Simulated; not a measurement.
# BH2(CF3) (CH₂BF₃): a spread of methods and bases

How do the results and run time of BH2(CF3) (CH₂BF₃) respond when the settings are drawn wide?

Computed with an electronic-structure code, Gaussian basis. Level: the settings change from run to run.

### 1 The geometry

An earlier PBE-D4/def2-SVP relaxation fixed the geometry.

7 atoms, charge 0, spin multiplicity 1.

Atoms are counted from 1 here; the program's logs count them from 0.

Bond lengths: B1–H2 1.210 Å, B1–H3 1.210 Å, B1–C4 1.595 Å, C4–F5 1.352 Å, C4–F6 1.379 Å, C4–F7 1.352 Å. Angles: H2–B1–H3 122.6°, H2–B1–C4 118.5°, H3–B1–C4 118.6°, B1–C4–F5 115.8°, B1–C4–F6 102.2°, B1–C4–F7 115.8°, F5–C4–F6 107.6°, F5–C4–F7 107.2°, F6–C4–F7 107.6°.

Coordinates:

```xyz
7

B     0.4797    0.8286    0.0124
H     1.6888    0.7914   -0.0045
H    -0.1431    1.8578   -0.1159
C    -0.3234   -0.5484    0.0762
F     0.3050   -1.5668    0.7058
F    -0.4318   -0.8857   -1.2566
F    -1.5751   -0.4770    0.5826
```

### 2 BLYP/aug-cc-pVDZ

Set apart from the defaults: a grid of angular degree 47, D3(BJ) with three-body dispersion.

in.yaml

```yaml
crystal:
  periodic: [false, false, false]
  atoms:
    - {symbol: B, position_ang: [0.479697, 0.828623, 0.012427]}
    - {symbol: H, position_ang: [1.688756, 0.791420, -0.004540]}
    - {symbol: H, position_ang: [-0.143137, 1.857819, -0.115902]}
    - {symbol: C, position_ang: [-0.323402, -0.548356, 0.076182]}
    - {symbol: F, position_ang: [0.305008, -1.566786, 0.705822]}
    - {symbol: F, position_ang: [-0.431828, -0.885676, -1.256566]}
    - {symbol: F, position_ang: [-1.575094, -0.477044, 0.582578]}
basis:
  gaussian: {orbitals: aug-cc-pVDZ, final_grid: {core_spheres: 20, valence_spheres: 16, degree: 47}}
hamiltonian: {xc: {name: BLYP}, dispersion: d3bjatm}
scf: {omitted_lower_state_checks: [starts]}
```

Run with:

```console
$ dft run in.yaml --threads 4 --pin off --events-out ev --progress --plain --max-ram 3916MiB
```

Log:

```text
Functional definition: BLYP
  name "BLYP"
  cite "Becke, Phys. Rev. A 38, 3098 (1988) doi:10.1103/PhysRevA.38.3098"
  cite "Lee, Yang & Parr, Phys. Rev. B 37, 785 (1988) doi:10.1103/PhysRevB.37.785"
  parameter beta = 0.0042
  parameter a = 0.04918
  parameter b = 0.132
  parameter c = 0.2533
  parameter d = 0.349
  exchange = b88_x(beta = beta)
  correlation = lyp_c(a = a, b = b, c = c, d = d)
these checks for a lower state are left out or cut short: starts
1109 factors; their error is unknown
mean field evaluation 1: about -9892.6446 eV, gradient 3.8e1 eV
mean field evaluation 2: about -9891.1452 eV, gradient 5.3e1 eV
mean field evaluation 4: about -9895.4952 eV, gradient 2.0e0 eV
mean field evaluation 8: about -9895.5036 eV, gradient 7.9e-2 eV
mean field evaluation 16: about -9895.4513 eV, gradient 7.7e-5 eV
mean field -9895.45132921 eV, -363.6511289705 hartree, gradient 7.7e-5 eV, S^2 0.000000; 0 other end points of the search recorded, 0 dependent functions left out
reference -9895.45169549 eV, -363.6511424312 hartree; 20, 20 occupied and 113, 113 virtual orbitals, 1109 factors
Total energy: -9895.63714678 eV, -363.6579576403 hartree
Checks for a lower state left out: starts
```

It took 1.9 s on 4 threads of Arm Neoverse V1, shared host.

### 3 wB97M-V/def2-SVPD

Set apart from the defaults: atoms shaken by 0.15 Å, a point charge of 1.00 e beside it, the search for lower states set to off.

in.yaml

```yaml
crystal:
  periodic: [false, false, false]
  atoms:
    - {symbol: B, position_ang: [0.375675, 0.910636, -0.076952]}
    - {symbol: H, position_ang: [1.620054, 0.685812, -0.143220]}
    - {symbol: H, position_ang: [-0.237176, 1.906266, -0.203684]}
    - {symbol: C, position_ang: [-0.494124, -0.460974, -0.120141]}
    - {symbol: F, position_ang: [0.759451, -1.517124, 0.727898]}
    - {symbol: F, position_ang: [-0.524570, -0.864265, -1.397080]}
    - {symbol: F, position_ang: [-1.816238, -0.586327, 0.749637]}
basis:
  gaussian: {orbitals: def2-SVPD, point_charges: [{charge: 1.00, position_ang: [4.719, -0.222, -0.528]}]}
hamiltonian: {xc: {name: wB97M-V}}
scf: {lower_state_search: off}
output: {forces: true}
```

Same command.

Log, cut to the lines that bear on the results:

```text
Functional definition: wB97M-V
  name "wB97M-V"
  cite "Mardirossian & Head-Gordon, J. Chem. Phys. 144, 214110 (2016) doi:10.1063/1.4952647"
  cite "Becke, J. Chem. Phys. 107, 8554 (1997) doi:10.1063/1.475007"
  cite "Vydrov & Van Voorhis, J. Chem. Phys. 133, 244103 (2010) doi:10.1063/1.3521275"
  # Of w^i u^j: cxij and so on, Table III.
[...]
  gx(w, u) = 1 - cx + cx01*u + cx10*w
  gss(w, u) = css00 + css04*u^4 + css10*w + css20*w^2 + css43*w^4*u^3
  gos(w, u) = cos00 + cos10*w + (cos20 + cos21*u)*w^2 + (cos60 + cos61*u)*w^6
[...]
      + integral(e_c_pw_mod_opposite_spin*gos(b97_w_opposite, b97_u_opposite)) + vv10(b, c)
[...]
1011 factors; their error is unknown
389 factors; integrals over basis functions are off by at most 1.6e-5 eV
[...]
mean field -9882.82003646 eV, -363.1869375237 hartree, gradient 7.7e-6 eV, S^2 0.000000; 0 other end points of the search recorded, 0 dependent functions left out
[...]
reference -9882.82008791 eV, -363.1869394146 hartree; 20, 20 occupied and 105, 105 virtual orbitals, 1011 factors
Total energy: -9882.82008791 eV, -363.1869394146 hartree
Atom 0 at     0.375675     0.910636    -0.076952 Å, force     0.501079    -1.282033    -0.071678 eV/Å
Atom 1 at     1.620054     0.685812    -0.143220 Å, force    -1.501778     0.535625     0.109712 eV/Å
Atom 2 at    -0.237176     1.906266    -0.203684 Å, force     0.120475     0.512503     0.171456 eV/Å
Atom 3 at    -0.494124    -0.460974    -0.120141 Å, force     0.042177    -1.769503     2.786593 eV/Å
Atom 4 at     0.759451    -1.517124     0.727898 Å, force    -3.204368     2.170688    -2.045210 eV/Å
Atom 5 at    -0.524570    -0.864265    -1.397080 Å, force    -0.911597    -0.122794     2.781995 eV/Å
Atom 6 at    -1.816238    -0.586327     0.749637 Å, force     5.047821     0.045127    -3.797317 eV/Å
Dipole moment:    -0.296294     0.670714    -0.330417 e Å
Checks for a lower state left out: stability, starts, cluster_reference, orbital_swaps, neighbouring_geometries, increment
```

Wall time 2.9 s (4 threads of Arm Neoverse V1, shared host).

Largest force 6.317 eV/Å, dipole 3.86 D.

### 4 wB97/cc-pVTZ

Set apart from the defaults: multiplicity 3, relativity set to scalar, the search for lower states set to off.

in.yaml

```yaml
crystal:
  periodic: [false, false, false]
  atoms:
    - {symbol: B, position_ang: [0.479697, 0.828623, 0.012427]}
    - {symbol: H, position_ang: [1.688756, 0.791420, -0.004540]}
    - {symbol: H, position_ang: [-0.143137, 1.857819, -0.115902]}
    - {symbol: C, position_ang: [-0.323402, -0.548356, 0.076182]}
    - {symbol: F, position_ang: [0.305008, -1.566786, 0.705822]}
    - {symbol: F, position_ang: [-0.431828, -0.885676, -1.256566]}
    - {symbol: F, position_ang: [-1.575094, -0.477044, 0.582578]}
basis:
  gaussian: {orbitals: cc-pVTZ}
magnetization: {spin_polarized: true, initial_magnetization: 2}
hamiltonian: {xc: {name: wB97}, pseudopotentials: {relativity: scalar}}
scf: {lower_state_search: off}
output: {forces: true}
```

Launched as before.

Log, cut to the lines that bear on the results:

```text
Functional definition: wB97
  name "wB97"
  cite "Chai & Head-Gordon, J. Chem. Phys. 128, 084106 (2008) doi:10.1063/1.2834918"
  cite "Becke, J. Chem. Phys. 107, 8554 (1997) doi:10.1063/1.475007"
[...]
  # The coefficients of nought are those of the uniform gas.
[...]
      + integral(e_c_pw_opposite_spin*poly(b97_u_opposite, 1, cos1, cos2, cos3, cos4))
[...]
934 factors; their error is unknown
272 factors; integrals over basis functions are off by at most 2.5e-5 eV
[...]
mean field -9899.77668751 eV, -363.8100829563 hartree, gradient 2.9e-6 eV, S^2 2.005661; 0 other end points of the search recorded, 0 dependent functions left out
[...]
reference -9899.77668283 eV, -363.8100827845 hartree; 21, 19 occupied and 157, 159 virtual orbitals, 934 factors
Total energy: -9899.77668283 eV, -363.8100827845 hartree
Relativity: scalar
Atom 0 at     0.479697     0.828623     0.012427 Å, force     2.311026     4.076927     0.470780 eV/Å
Atom 1 at     1.688756     0.791420    -0.004540 Å, force    -0.366048    -1.183181     0.142537 eV/Å
Atom 2 at    -0.143137     1.857819    -0.115902 Å, force    -0.848952    -0.901335     0.112617 eV/Å
Atom 3 at    -0.323402    -0.548356     0.076182 Å, force    -2.282189    -4.009828    -0.510891 eV/Å
Atom 4 at     0.305008    -1.566786     0.705822 Å, force    -0.087929     1.472124    -0.561256 eV/Å
Atom 5 at    -0.431828    -0.885676    -1.256566 Å, force    -0.102794    -0.089226     0.809108 eV/Å
Atom 6 at    -1.575094    -0.477044     0.582578 Å, force     1.376886     0.634520    -0.462894 eV/Å
Dipole moment:    -0.084918    -0.147807     0.000354 e Å
Checks for a lower state left out: stability, starts, cluster_reference, orbital_swaps, neighbouring_geometries, increment
```

Wall time 4.6 s (4 threads of Arm Neoverse V1, shared host).

Largest force 4.710 eV/Å, dipole 0.82 D, ⟨S²⟩ 2.006.

### 5 revPBE/pcseg-2

Options: multiplicity 3, density fitting with def2-universal-jkfit, D4 dispersion, the search for lower states set to off.

in.yaml: that of step 4 with these lines changed.

```diff
@@ -11,6 +11,5 @@
 basis:
-  gaussian: {orbitals: cc-pVTZ}
+  gaussian: {orbitals: pcseg-2, fitting: {mean_field: def2-universal-jkfit}}
 magnetization: {spin_polarized: true, initial_magnetization: 2}
-hamiltonian: {xc: {name: wB97}, pseudopotentials: {relativity: scalar}}
+hamiltonian: {xc: {name: revPBE}, dispersion: d4}
 scf: {lower_state_search: off}
-output: {forces: true}
```

Same command.

Log, cut to the lines that bear on the results:

```text
Functional definition: revPBE
  name "revPBE"
  cite "Zhang & Yang, Phys. Rev. Lett. 80, 890 (1998) doi:10.1103/PhysRevLett.80.890"
  cite "Perdew, Burke & Ernzerhof, Phys. Rev. Lett. 77, 3865 (1996) doi:10.1103/PhysRevLett.77.3865"
[...]
417 factors; integrals over basis functions are off by at most 1.1e0 eV
[...]
mean field -9892.04526995 eV, -363.5259586016 hartree, gradient 3.5e-6 eV, S^2 2.004235; 0 other end points of the search recorded, 0 dependent functions left out
reference -9892.04532734 eV, -363.5259607106 hartree; 21, 19 occupied and 157, 159 virtual orbitals, 417 factors
Total energy: -9892.39574971 eV, -363.5388384953 hartree
Checks for a lower state left out: stability, starts, cluster_reference, orbital_swaps, neighbouring_geometries, increment
```

Wall time 1.2 s (4 threads of Arm Neoverse V1, shared host).

⟨S²⟩ 2.004.

### 6 The runs in one table

```csv
level,charge,multiplicity,geometry,functions,energy (eV),time
BLYP/aug-cc-pVDZ,0,1,relaxed,133,-9895.637,1.9 s
wB97M-V/def2-SVPD,0,1,"shaken, point charge",125,-9882.820,2.9 s
wB97/cc-pVTZ,0,3,relaxed,178,-9899.777,4.6 s
revPBE/pcseg-2,0,3,relaxed,178,-9892.396,1.2 s
```

### 7 What came out

| quantity | value |
| --- | --- |
| runs | 4 |
| quickest | revPBE/pcseg-2, 1.2 s |
| slowest | wB97/cc-pVTZ, 4.6 s |

**Reading.** The runs differ in state or geometry as well as level, so their energies can't be set against each other. Run time spans a factor of 4, from revPBE/pcseg-2 to wB97/cc-pVTZ. The jobs differ in tasks and options as well as level.
